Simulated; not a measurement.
## Ga3Cu: convergence with k mesh

Ga3Cu:

```
Ga Cu
1.0
     4.03533    0.00000    0.00000
     0.00000    4.03533    0.00000
     0.00000    0.00000    4.03533
Ga Cu
3 1
Direct
  0.50000 0.50000 0.00000
  0.50000 0.00000 0.50000
  0.00000 0.50000 0.50000
  0.00000 0.00000 0.00000
```

The cell comes from a database or a generator and needn't be the stable form of this composition.

```yaml
Program: an electronic-structure code
Task: convergence study
Functional: r2SCAN
Potentials_or_basis: PseudoDojo standard (PBE files)
Cutoff: 1252 eV
Density_cutoff: 5007 eV
k_mesh: 2 × 2 × 2
Occupations: methfessel-paxton, width 0.05 eV
Spin: no spin polarisation
```

These are the settings of the first run; the series varies k mesh, with any setting tied to it.

Hardware: 2 threads of Intel(R) Xeon(R) Platinum 8488C (Sapphire Rapids), with other jobs on the host.

Question: The values tried are 2 × 2 × 2, 3 × 3 × 3, 4 × 4 × 4, 5 × 5 × 5, 6 × 6 × 6, 8 × 8 × 8, 9 × 9 × 9, 11 × 11 × 11, loosest first. From which on does the energy stay within 1 meV/atom of the tightest run that finished?

Answer: From 9 × 9 × 9 on.

| k mesh | energy less the tightest run, at zero smearing (meV/atom) | pressure (GPa) | SCF cycles | CPU time (s) | peak memory (GiB) |
| --- | --- | --- | --- | --- | --- |
| 2 × 2 × 2 | 372.29 | 3.61 | 10 | 7.7 | 0.71 |
| 3 × 3 × 3 | 94.92 | -4.13 | 11 | 7.8 | 0.7 |
| 4 × 4 × 4 | -6.11 | -2.82 | 10 | 10 | 0.78 |
| 5 × 5 × 5 | 12.58 | -3.51 | 10 | 11 | 0.78 |
| 6 × 6 × 6 | -0.96 | -3.57 | 11 | 21 | 0.81 |
| 8 × 8 × 8 | -2.04 | -4.04 | 10 | 32 | 0.88 |
| 9 × 9 × 9 | 0.70 | -4.05 | 9 | 29 | 0.89 |
| 11 × 11 × 11 | 0.00 | -4.41 | 10 | 45 | 0.97 |

Not settled before the last step: the pressure (to 0.1 GPa). Meshes of other sizes hit other points, so gaps and Fermi surfaces needn't settle smoothly. The tightest run that finished is the yardstick and may itself not be fully converged.

Caveat, for the tightest run too: the meta-GGA runs on potentials made for a GGA; the potentials were made for another functional, which shifts forces and pressure.
